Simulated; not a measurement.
# NbCrP (Pnma): which magnetic order lies lowest

Which of a few magnetic orders of NbCrP (Pnma) is lowest at one geometry?

Computed with an electronic-structure code (DFT PBE, scalar-relativistic, plane waves, PAW, unless a step's input says otherwise).

**1. The structure to begin with**

Symmetry: Pnma, No. 62, orthorhombic system. Conventional cell: a = 6.266 Å, b = 3.537 Å, c = 7.381 Å, α = 90.00°, β = 90.00°, γ = 90.00°. Around Nb (site symmetry m) lie 5 P at 2.60 to 2.70 Å and 6 Cr at 2.83 to 2.97 Å. Around Cr (site symmetry m) lie 4 P at 2.33 to 2.42 Å and 2 Cr at 2.66 Å. P (site symmetry m) is surrounded by 4 Cr at 2.33 to 2.42 Å and 5 Nb at 2.60 to 2.70 Å.

Structure file:

```cif
data_structure
_symmetry_space_group_name_H-M 'Pnma'
_symmetry_Int_Tables_number 62
_cell_length_a 6.2665
_cell_length_b 3.5371
_cell_length_c 7.3808
_cell_angle_alpha 90.000
_cell_angle_beta 90.000
_cell_angle_gamma 90.000
_cell_volume 163.59
loop_
_atom_site_label
_atom_site_type_symbol
_atom_site_symmetry_multiplicity
_atom_site_Wyckoff_symbol
_atom_site_fract_x
_atom_site_fract_y
_atom_site_fract_z
_atom_site_occupancy
Nb1 Nb 4 c 0.53106 0.25000 0.82746 1
Cr1 Cr 4 c 0.35723 0.75000 0.55935 1
P1 P 4 c 0.26990 0.25000 0.36837 1
```

This cell comes from an earlier session at PBE: 13.633 Å³/atom at -0.01 GPa, on a 6×10×6 mesh.

**2. Antiferromagnetic, in the cell as typed**

The input, input.yaml:

```yaml
crystal:
  lattice:
    - [6.2664567764, 0.0, 0.0]
    - [0.0, 3.5370594214, 0.0]
    - [0.0, 0.0, 7.3807951211]
  atoms:
    - { symbol: Nb, position: [0.5310562839, 0.25, 0.8274599758] }
    - { symbol: Nb, position: [0.0310562839, 0.25, 0.6725400242] }
    - { symbol: Nb, position: [0.9689437161, 0.75, 0.3274599758] }
    - { symbol: Nb, position: [0.4689437161, 0.75, 0.1725400242] }
    - { symbol: Cr, position: [0.357226344, 0.75, 0.5593452737], spin: 2.0 }
    - { symbol: Cr, position: [0.142773656, 0.25, 0.0593452737], spin: 2.0 }
    - { symbol: Cr, position: [0.857226344, 0.75, 0.9406547263], spin: -2.0 }
    - { symbol: Cr, position: [0.642773656, 0.25, 0.4406547263], spin: -2.0 }
    - { symbol: P, position: [0.2699001006, 0.25, 0.368369044] }
    - { symbol: P, position: [0.7699001006, 0.25, 0.131630956] }
    - { symbol: P, position: [0.7300998994, 0.75, 0.631630956] }
    - { symbol: P, position: [0.2300998994, 0.75, 0.868369044] }
basis:
  ecutwfc: 420
  ecutrho_ratio: 4
kpoints:
  mp_grid: { grid: [6, 10, 6] }
hamiltonian:
  xc: pbe
scf:
  occupations: { method: gaussian, width: 0.05 }
  lower_state_search: "off"
output:
  forces: true
  stress: true
  eigenvalues: true
  populations: true
magnetization:
  spin_polarized: true
```

Launch:

```
$ dft run input.yaml --threads 4 --pin off --max-ram 10240MiB --backend cpu --events-out ev --progress --plain --runs-dir out
```

Standard output:

```text
Warning: RAYON_NUM_THREADS=4 ignored (pool sized by the plan → 4); use --threads N
Engine: dft, x86_64-unknown-linux-gnu
Pseudopotentials: kind: paw
Pseudopotential: Nb, paw, valence charge 13, recommended cutoff 420 eV (normal), Nb.paw
Pseudopotential: Cr, paw, valence charge 14, recommended cutoff 420 eV (normal), Cr.paw
Pseudopotential: P, paw, valence charge 5, recommended cutoff 420 eV (normal), P.paw
Functional definition: PBE
  parameter kappa = 0.804
  parameter beta = 0.06672455060314922
  exchange = pbe_x(kappa = kappa, mu = beta*pi^2/3)
  correlation = pbe_c(beta = beta)
Crystal: 12 atoms, lattice volume = 163.594 Å³
Basis set: ecut = 420 eV, 3171 PW (Γ), exchange–correlation on 90×48×100 points (8 copies of the dense FFT grid, shifted against one another)
Bands: 82, of which v1, the nominal top of the filled ones, is band 64 counted from 1 (63 counted from 0)
Symmetry: 4 space group operations
Space group: Pmn21 (ITA 31), of the structure as read, at distance tolerance 5.5e-5 Å
Magnetic group: BNS 62.445 (UNI 543), of the structure as read, at distance tolerance 5.5e-5 Å
k-points: 96 of 360 (time reversal used)
Non-local potential: Nb, projectors of the file, l = 0: 3, l = 1: 2, l = 2: 2, l = 3: 1
Non-local potential: Cr, projectors of the file, l = 0: 3, l = 1: 2, l = 2: 3, l = 3: 1
Non-local potential: P, projectors of the file, l = 0: 2, l = 1: 2, l = 2: 2
PAW form: soft (Blöchl's): semilocal exchange-correlation on the pseudo side does not see the compensation charge
PAW one-centre angular grid: Nb, 590 points (default); XC on 64 Gauss nodes
PAW one-centre angular grid: Cr, 590 points (default); XC on 64 Gauss nodes
PAW one-centre angular grid: P, 110 points (default); XC on 64 Gauss nodes
Initial density: superposition of atomic densities (chi_scale 0.1, normalization cell)
Starting moments: Σ|m| = 8 μB on 4 of 12 sites
Starting magnetic order: antiferromagnet; an inversion exchanges its spin sublattices: spin-degenerate at every k-point
Initial wavefunctions: pseudopotential atomic-orbital guess
Functional: x = pbe(κ = 0.804, μ = 0.2195149727645171), c = pbe(β = 0.06672455060314922)
SCF iter   1: F=—  HF=-34761.595139 eV  |F-HF|=—  |Δ(HF+E_count)|=         —  Δρ=9.68e-2 (↑9.68e-2 ↓9.68e-2)  dr2=4.85e1  dr2_m=4.01e0  M=0.000 μB ∫|m|=5.122 μB  β_m=0.30  ethr=3.10e-3  ⟨swp⟩=5.9  Hψ=59067  notcnv=0  defer=108
preconditioner: auto → Kerker (q_TF=auto, 2.619 Å⁻¹)  [metal: Δε(μ)=0.003 eV  Ē_g=6.925 eV  σ=0.050 eV  W_gap=0.04  n_scr=44 (ndim 8)  ℏωp=23.2 eV  f_vac=0.000  D(μ)=9.54/eV (n_scr^D=94)]
spin=Collinear: Kerker preconditioning applied to the charge; magnetization (m = ρ↑ − ρ↓) channel mixes plain (no charge-response kernel on spin).
SCF iter   2: F=—  HF=-34754.823394 eV  |F-HF|=—  |Δ(HF+E_count)|=    6.77e0  Δρ=4.06e-2 (↑4.06e-2 ↓4.06e-2)  dr2=1.58e1  dr2_m=5.94e-1  M=0.000 μB ∫|m|=6.214 μB  β_m=0.30  ethr=3.10e-3  ⟨swp⟩=3.0  Hψ=34683  notcnv=0  defer=2146
SCF iter   3: F=—  HF=-34752.933589 eV  |F-HF|=—  |Δ(HF+E_count)|=    1.89e0  Δρ=3.18e-2 (↑3.18e-2 ↓3.18e-2)  dr2=5.21e0  dr2_m=5.63e-1  M=-0.000 μB ∫|m|=5.897 μB  β_m=0.30  ethr=3.10e-3  ⟨swp⟩=2.7  Hψ=22844  notcnv=0  defer=2116
SCF iter   4: F=—  HF=-34751.595220 eV  |F-HF|=—  |Δ(HF+E_count)|=    1.34e0  Δρ=1.28e-2 (↑1.28e-2 ↓1.28e-2)  dr2=2.34e-1  dr2_m=1.51e-1  M=-0.000 μB ∫|m|=6.182 μB  β_m=0.30  ethr=3.10e-3  ⟨swp⟩=3.2  Hψ=25230  notcnv=0  defer=2128
SCF iter   5: F=—  HF=-34751.662327 eV  |F-HF|=—  |Δ(HF+E_count)|=   6.71e-2  Δρ=1.13e-2 (↑1.13e-2 ↓1.13e-2)  dr2=1.84e-1  dr2_m=1.49e-1  M=0.000 μB ∫|m|=5.991 μB  β_m=0.30  ethr=1.83e-4  ⟨swp⟩=2.1  Hψ=29868  notcnv=0  defer=2142
SCF iter   6: F=—  HF=-34751.657955 eV  |F-HF|=—  |Δ(HF+E_count)|=   4.37e-3  Δρ=6.82e-3 (↑6.82e-3 ↓6.80e-3)  dr2=3.23e-2  dr2_m=6.51e-2  M=-0.000 μB ∫|m|=6.025 μB  β_m=1.00  ethr=1.44e-4  ⟨swp⟩=2.7  Hψ=20314  notcnv=0  defer=2142
SCF iter   7: F=—  HF=-34751.684827 eV  |F-HF|=—  |Δ(HF+E_count)|=   2.69e-2  Δρ=1.37e-3 (↑1.33e-3 ↓1.37e-3)  dr2=2.32e-3  dr2_m=2.33e-3  M=0.000 μB ∫|m|=5.977 μB  β_m=0.30  ethr=2.53e-5  ⟨swp⟩=2.0  Hψ=26963  notcnv=0  defer=2142
SCF iter   8: F=—  HF=-34751.685534 eV  |F-HF|=—  |Δ(HF+E_count)|=   7.07e-4  Δρ=1.74e-3 (↑1.74e-3 ↓1.37e-3)  dr2=6.55e-4  dr2_m=3.56e-3  M=-0.005 μB ∫|m|=5.923 μB  β_m=0.30  ethr=1.81e-6  ⟨swp⟩=2.0  Hψ=26418  notcnv=0  defer=2142
Mixer restart at iter 8: flushing history
spin-set hold released at iteration 8 (site moments contracting): the magnetisation degrees of freedom join the quasi-Newton model from the next iteration; the mixer history was flushed
SCF iter   9: F=—  HF=-34751.687625 eV  |F-HF|=—  |Δ(HF+E_count)|=   2.09e-3  Δρ=2.07e-3 (↑1.48e-3 ↓2.07e-3)  dr2=1.40e-3  dr2_m=4.61e-3  M=0.006 μB ∫|m|=5.870 μB  β_m=0.65  ethr=5.12e-7  ⟨swp⟩=2.2  Hψ=20728  notcnv=0  defer=2142
SCF iter  10: F=—  HF=-34751.695542 eV  |F-HF|=—  |Δ(HF+E_count)|=   7.92e-3  Δρ=4.63e-3 (↑4.63e-3 ↓1.55e-3)  dr2=7.88e-2  dr2_m=5.92e-3  M=-0.061 μB ∫|m|=5.740 μB  β_m=0.22  ethr=5.12e-7  ⟨swp⟩=2.8  Hψ=28309  notcnv=0  defer=2142  recentre
SCF iter  11: F=—  HF=-34751.691810 eV  |F-HF|=—  |Δ(HF+E_count)|=   3.73e-3  Δρ=1.80e-3 (↑1.16e-3 ↓1.80e-3)  dr2=1.64e-3  dr2_m=3.20e-3  M=0.007 μB ∫|m|=5.756 μB  β_m=0.54  ethr=5.12e-7  ⟨swp⟩=3.0  Hψ=29051  notcnv=0  defer=2142
SCF iter  12: F=—  HF=-34751.698544 eV  |F-HF|=—  |Δ(HF+E_count)|=   6.73e-3  Δρ=2.24e-3 (↑2.24e-3 ↓1.67e-3)  dr2=1.86e-2  dr2_m=2.73e-3  M=-0.007 μB ∫|m|=5.456 μB  β_m=0.45  ethr=5.12e-7  ⟨swp⟩=3.0  Hψ=30302  notcnv=0  defer=2142
SCF iter  13: F=—  HF=-34751.697788 eV  |F-HF|=—  |Δ(HF+E_count)|=   7.56e-4  Δρ=2.53e-4 (↑2.53e-4 ↓2.35e-4)  dr2=3.46e-5  dr2_m=8.10e-5  M=0.000 μB ∫|m|=5.333 μB  β_m=0.73  ethr=5.12e-7  ⟨swp⟩=2.9  Hψ=29682  notcnv=0  defer=2130
SCF iter  14: F=—  HF=-34751.697930 eV  |F-HF|=—  |Δ(HF+E_count)|=   1.42e-4  Δρ=1.59e-4 (↑1.50e-4 ↓1.59e-4)  dr2=6.68e-5  dr2_m=2.33e-5  M=0.001 μB ∫|m|=5.295 μB  β_m=0.86  ethr=2.70e-8  ⟨swp⟩=2.3  Hψ=27542  notcnv=0  defer=2130
SCF iter  15: F=—  HF=-34751.697971 eV  |F-HF|=—  |Δ(HF+E_count)|=   4.14e-5  Δρ=3.41e-5 (↑3.41e-5 ↓3.09e-5)  dr2=3.45e-6  dr2_m=1.01e-6  M=0.000 μB ∫|m|=5.268 μB  β_m=0.93  ethr=2.70e-8  ⟨swp⟩=2.6  Hψ=26027  notcnv=0  defer=2130
SCF iter  16: F=—  HF=-34751.697973 eV  |F-HF|=—  |Δ(HF+E_count)|=   1.77e-6  Δρ=9.49e-6 (↑7.72e-6 ↓9.49e-6)  dr2=1.43e-7  dr2_m=8.03e-8  M=0.000 μB ∫|m|=5.264 μB  β_m=0.97  ethr=2.70e-9  ⟨swp⟩=2.1  Hψ=26115  notcnv=0  defer=2130
SCF iter  17: F=—  HF=-34751.697973 eV  |F-HF|=—  |Δ(HF+E_count)|=   1.66e-7  Δρ=7.88e-6 (↑7.01e-6 ↓7.88e-6)  dr2=4.04e-7  dr2_m=1.51e-8  M=0.000 μB ∫|m|=5.265 μB  β_m=0.97  ethr=7.81e-11  ⟨swp⟩=11.3  Hψ=69173  notcnv=0
SCF iter  18: F=—  HF=-34751.697973 eV  |F-HF|=—  |Δ(HF+E_count)|=   2.97e-9  Δρ=6.43e-6 (↑5.85e-6 ↓6.43e-6)  dr2=3.56e-7  dr2_m=3.17e-9  M=0.000 μB ∫|m|=5.265 μB  β_m=0.67  ethr=1.12e-10  ⟨swp⟩=2.0  Hψ=23795  notcnv=0
SCF iter  19: F=-34751.697973 eV  HF=-34751.697973 eV  |F-HF|=1.43e-8  |Δ(HF+E_count)|=   1.50e-8  Δρ=1.74e-6 (↑1.74e-6 ↓1.38e-6)  dr2=1.59e-8  dr2_m=1.25e-9  M=0.000 μB ∫|m|=5.265 μB  ethr=7.81e-11  ⟨swp⟩=1.6  Hψ=33216  notcnv=0
SCF 1 converged in 19 iterations: F = -34751.697973 eV  dr2 = 1.59e-8
SCF converged after 19 iterations
Magnetization: 0.0002 μB (64.0001 up, 63.9999 down)
Absolute magnetization: 5.2852 μB (∫|ρ↑−ρ↓|, with the PAW one-centre terms)
Spin contamination: 1.9690 ħ² per cell (⟨S²⟩ above its minimum at these occupations)
Per-site moments (μB) at R_I (Å): [(0.012019414696504166, 1.0734955513580047), (-0.012020524365136684, 1.0734955513580047), (0.012019414696504152, 1.0734955513580047), (-0.01202052436513656, 1.0734955513580045), (1.0605496334634252, 0.959805429756507), (1.0605496334634252, 0.959805429756507), (-1.060451884323771, 0.959805429756507), (-1.0604518843237711, 0.959805429756507), (-0.004972970616514911, 0.959805429756507), (0.004971202006719717, 0.959805429756507), (0.0049712020067195295, 0.959805429756507), (-0.004972970616515071, 0.959805429756507)]
Free energy (F): -34751.697973 eV
Harris-Foulkes:  -34751.697973 eV  (|F-HF|=1.43e-8)
Internal energy: -34751.682819 eV  (E = F + TS)
E sigma→0 (E₀):  -34751.690396 eV
Entropy (-TS):   -0.015154 eV (-1.263 meV/atom)
Fermi energy:    17.870384 eV
--- Per-component energies (eV) ---
  E_band       = -770.933074
  E_kinetic    = 3260.803893
  E_local      = -8854.800721  (includes V_loc(G=0)·N_el)
  E_nonlocal   = 926.577169
  E_hartree    = 3573.211891
  E_xc         = -1521.003183
  E_vxc        = -1826.882618  (∫ρ·V_xc dr)
  E_paw        = -19354.498380  (= ΣΔE_a)
  E_vpaw       = -1423.060174  (= ΣTr[D̂ρ^β])
  E_aug_tail   = 0.001566  (compensation charges beyond the density's cutoff)
  E_ewald      = -12781.975054
  E_smearing   = -0.015154  (= −TS)
  E_closure    = -0.000000  (closes the sum)
  Σ components = -34751.697973   (vs F -34751.697973, Δ=0.00e0)
--- Forces (eV/Å), atoms counted from 1 ---
  atom   1  Nb     0.06268134     0.00000000     0.02143689
  atom   2  Nb     0.06259219     0.00000000    -0.02141825
  atom   3  Nb    -0.06268134     0.00000000     0.02143689
  atom   4  Nb    -0.06259219     0.00000000    -0.02141825
  atom   5  Cr     0.06664399     0.00000000    -0.16592259
  atom   6  Cr    -0.06664399     0.00000000    -0.16592259
  atom   7  Cr     0.06660984     0.00000000     0.16591700
  atom   8  Cr    -0.06660984     0.00000000     0.16591700
  atom   9  P     -0.01750746     0.00000000    -0.07958451
  atom  10  P     -0.01752618     0.00000000     0.07956606
  atom  11  P      0.01752618     0.00000000     0.07956606
  atom  12  P      0.01750746     0.00000000    -0.07958451
  max |Σ_I F_I| component: 1.08e-5 eV/Å
--- Stress (GPa, compression-positive) ---
       -0.906661       0.000000       0.000000
        0.000000      -0.820833       0.000000
        0.000000       0.000000      -0.210916
  P = ⅓ Tr σ = -0.6461 GPa (-6.461 kbar)
--- Band table (eV; the first three rows and the last of 192) ---
  k-point 0 ↑: bands = ["-54.1100", "-54.1099", "-52.9280", "-52.9279", "-37.3001", "-37.2834", "-37.2612", "-37.2438", "-25.5176", "-25.5172", "-25.5128", "-25.5122", "-25.4840", "-25.4820", "-24.4569", "-24.4544", "-24.3315", "-24.3305", "-24.2274", "-24.2269", "-13.5681", "-13.5618", "-13.5060", "-13.4369", "-13.4324", "-13.4068", "-13.3313", "-13.3285", "-13.3014", "-13.2725", "-13.2272", "-13.2155", "4.6744", "5.8486", "6.3358", "6.4432", "10.9617", "11.3437", "11.8036", "11.9033", "12.5795", "13.1357", "13.3144", "13.3716", "13.4513", "13.6649", "14.1026", "14.3629", "14.9698", "15.1592", "15.2240", "15.5268", "15.6105", "16.0127", "16.0555", "16.1700", "16.3677", "16.6689", "16.9988", "17.0229", "17.0561", "17.2391", "17.5488", "17.7163", "17.9437", "18.0527", "18.1874", "18.3046", "18.6227", "18.6658", "19.0037", "19.1555", "19.3675", "19.4751", "19.4964", "19.6509", "20.1774", "20.2001", "20.2478", "20.3170", "20.3351", "20.5802"]
  k-point 1 ↑: bands = ["-54.1100", "-54.1099", "-52.9280", "-52.9279", "-37.2993", "-37.2853", "-37.2592", "-37.2446", "-25.5176", "-25.5172", "-25.5128", "-25.5123", "-25.4839", "-25.4821", "-24.4568", "-24.4545", "-24.3314", "-24.3306", "-24.2274", "-24.2269", "-13.5675", "-13.5627", "-13.5010", "-13.4426", "-13.4312", "-13.4093", "-13.3260", "-13.3254", "-13.3028", "-13.2753", "-13.2276", "-13.2174", "4.7356", "5.7293", "6.3732", "6.4455", "11.0028", "11.4917", "11.7402", "11.8931", "12.4857", "13.1124", "13.2459", "13.2797", "13.5093", "13.7694", "14.2205", "14.2482", "14.9799", "14.9977", "15.3589", "15.6189", "15.6847", "15.9624", "15.9769", "16.1712", "16.3160", "16.6603", "16.8361", "16.8878", "17.1571", "17.4042", "17.4163", "17.5876", "18.0302", "18.2018", "18.2400", "18.3879", "18.5096", "18.7620", "18.9634", "19.2474", "19.3440", "19.4805", "19.6975", "19.7272", "19.7996", "20.1141", "20.1374", "20.4398", "20.5827", "20.7092"]
  k-point 2 ↑: bands = ["-54.1100", "-54.1100", "-52.9280", "-52.9279", "-37.2971", "-37.2894", "-37.2550", "-37.2469", "-25.5175", "-25.5173", "-25.5127", "-25.5124", "-25.4835", "-25.4825", "-24.4563", "-24.4550", "-24.3312", "-24.3308", "-24.2273", "-24.2270", "-13.5662", "-13.5641", "-13.4885", "-13.4562", "-13.4275", "-13.4151", "-13.3199", "-13.3116", "-13.3068", "-13.2835", "-13.2278", "-13.2219", "4.9099", "5.4660", "6.4227", "6.4494", "11.1429", "11.5737", "11.8216", "11.9665", "12.2549", "12.8944", "13.0948", "13.2005", "13.6392", "14.0000", "14.0198", "14.6333", "14.6822", "15.0076", "15.5163", "15.5657", "15.7105", "15.8376", "16.0929", "16.1855", "16.3804", "16.4540", "16.6130", "16.7220", "17.2507", "17.3558", "17.4162", "17.6397", "18.0816", "18.1980", "18.2753", "18.4423", "18.7320", "18.8222", "19.1787", "19.2622", "19.3363", "19.3542", "19.6157", "19.7148", "19.8225", "19.8647", "20.2170", "20.6683", "20.6707", "20.9813"]
  k-point 95 ↓: bands = ["-54.1088", "-54.1088", "-52.9273", "-52.9273", "-37.2681", "-37.2681", "-37.2592", "-37.2592", "-25.5350", "-25.5350", "-25.5164", "-25.5164", "-25.4818", "-25.4818", "-24.4541", "-24.4541", "-24.3289", "-24.3289", "-24.2435", "-24.2435", "-13.5821", "-13.5821", "-13.5733", "-13.5733", "-13.4164", "-13.4164", "-13.4046", "-13.4046", "-13.2756", "-13.2756", "-13.2684", "-13.2684", "6.3781", "6.3781", "6.3937", "6.3937", "11.3918", "11.3918", "11.4470", "11.4470", "13.0334", "13.0334", "13.0707", "13.0707", "13.2301", "13.2301", "13.3452", "13.3452", "15.2883", "15.2883", "15.3478", "15.3478", "15.7580", "15.7580", "15.8742", "15.8742", "16.3242", "16.3242", "16.3456", "16.3456", "17.2887", "17.2887", "17.9489", "17.9489", "18.1178", "18.1178", "18.6262", "18.6262", "19.2151", "19.2151", "19.3377", "19.3377", "19.8151", "19.8151", "19.9116", "19.9116", "20.2752", "20.2752", "20.4600", "20.4600", "21.7909", "21.7909"]
--- Löwdin populations: 12 sites ---
  site symbol       q [e]    m [muB]
     0     Nb     12.9453     0.0186
     1     Nb     12.9453    -0.0186
     2     Nb     12.9453     0.0186
     3     Nb     12.9453    -0.0186
     4     Cr     13.8222     1.2271
     5     Cr     13.8222     1.2271
     6     Cr     13.8222    -1.2270
     7     Cr     13.8222    -1.2270
     8      P      4.9468    -0.0112
     9      P      4.9468     0.0112
    10      P      4.9468     0.0112
    11      P      4.9468    -0.0112
  spilling = 0.008931 (of n_electrons = 128.000000)
```

Wall time 69 s (4 threads of Intel Xeon 6975P-C (Granite Rapids), shared host); peak memory 1.9 GiB.

Result: volume 13.633 Å³/atom, pressure -0.65 GPa, no gap, moments in the atoms' spheres Cr 1.06, -1.06 μB.

In this order, neighbours among magnetic atoms: 0 of 2 parallel, 2 of 2 parallel (shell by shell, nearest first).

**3. Antiferromagnetic, in the cell as typed**

Edit input.yaml of step 2 so:

```diff
@@ -11,4 +11,4 @@
     - { symbol: Cr, position: [0.357226344, 0.75, 0.5593452737], spin: 2.0 }
-    - { symbol: Cr, position: [0.142773656, 0.25, 0.0593452737], spin: 2.0 }
-    - { symbol: Cr, position: [0.857226344, 0.75, 0.9406547263], spin: -2.0 }
+    - { symbol: Cr, position: [0.142773656, 0.25, 0.0593452737], spin: -2.0 }
+    - { symbol: Cr, position: [0.857226344, 0.75, 0.9406547263], spin: 2.0 }
     - { symbol: Cr, position: [0.642773656, 0.25, 0.4406547263], spin: -2.0 }
```

Launch:

```
$ dft run input.yaml --threads 4 --pin off --max-ram 10240MiB --backend cpu --events-out ev --progress --plain --runs-dir out
```

Standard output, shortened:

```text
Warning: RAYON_NUM_THREADS=4 ignored (pool sized by the plan → 4); use --threads N
[...]
Pseudopotentials: kind: paw
Pseudopotential: Nb, paw, valence charge 13, recommended cutoff 420 eV (normal), Nb.paw
Pseudopotential: Cr, paw, valence charge 14, recommended cutoff 420 eV (normal), Cr.paw
Pseudopotential: P, paw, valence charge 5, recommended cutoff 420 eV (normal), P.paw
Functional definition: PBE
[...]
Crystal: 12 atoms, lattice volume = 163.594 Å³
Basis set: ecut = 420 eV, 3171 PW (Γ), exchange–correlation on 90×48×100 points (8 copies of the dense FFT grid, shifted against one another)
Bands: 82, of which v1, the nominal top of the filled ones, is band 64 counted from 1 (63 counted from 0)
Symmetry: 4 space group operations
Space group: Pmc21 (ITA 26), of the structure as read, at distance tolerance 5.5e-5 Å
[...]
  atom   5  Cr     0.07674389    -0.00000000    -0.20240487
  atom   6  Cr    -0.07674082     0.00000000    -0.20240984
  atom   7  Cr     0.07674389     0.00000000     0.20240487
  atom   8  Cr    -0.07674082     0.00000000     0.20240984
[...]
--- Stress (GPa, compression-positive) ---
       -2.149396       0.000000       0.000000
        0.000000      -0.616848       0.000000
        0.000000       0.000000      -0.630568
  P = ⅓ Tr σ = -1.1323 GPa (-11.323 kbar)
--- Band table (eV; the first three rows and the last of 192) ---
[...]
--- Löwdin populations: 12 sites ---
  site symbol       q [e]    m [muB]
     0     Nb     12.9415    -0.0225
     1     Nb     12.9415    -0.0225
     2     Nb     12.9415     0.0225
     3     Nb     12.9415     0.0225
     4     Cr     13.8282     1.0071
     5     Cr     13.8282    -1.0070
     6     Cr     13.8282     1.0071
     7     Cr     13.8282    -1.0070
     8      P      4.9445     0.0015
     9      P      4.9445     0.0015
    10      P      4.9445    -0.0015
    11      P      4.9445    -0.0015
  spilling = 0.008930 (of n_electrons = 128.000000)
```

Wall time 80 s (4 threads of Intel Xeon 6975P-C (Granite Rapids), shared host); peak memory 1.9 GiB.

This gives: volume 13.633 Å³/atom, pressure -1.13 GPa, metallic, moments in the atoms' spheres Cr 0.87, -0.87 μB.

In this order, neighbours among magnetic atoms: 0 of 2 parallel, 2 of 2 parallel (shell by shell, nearest first).

(Continued in part 2 of 2.)
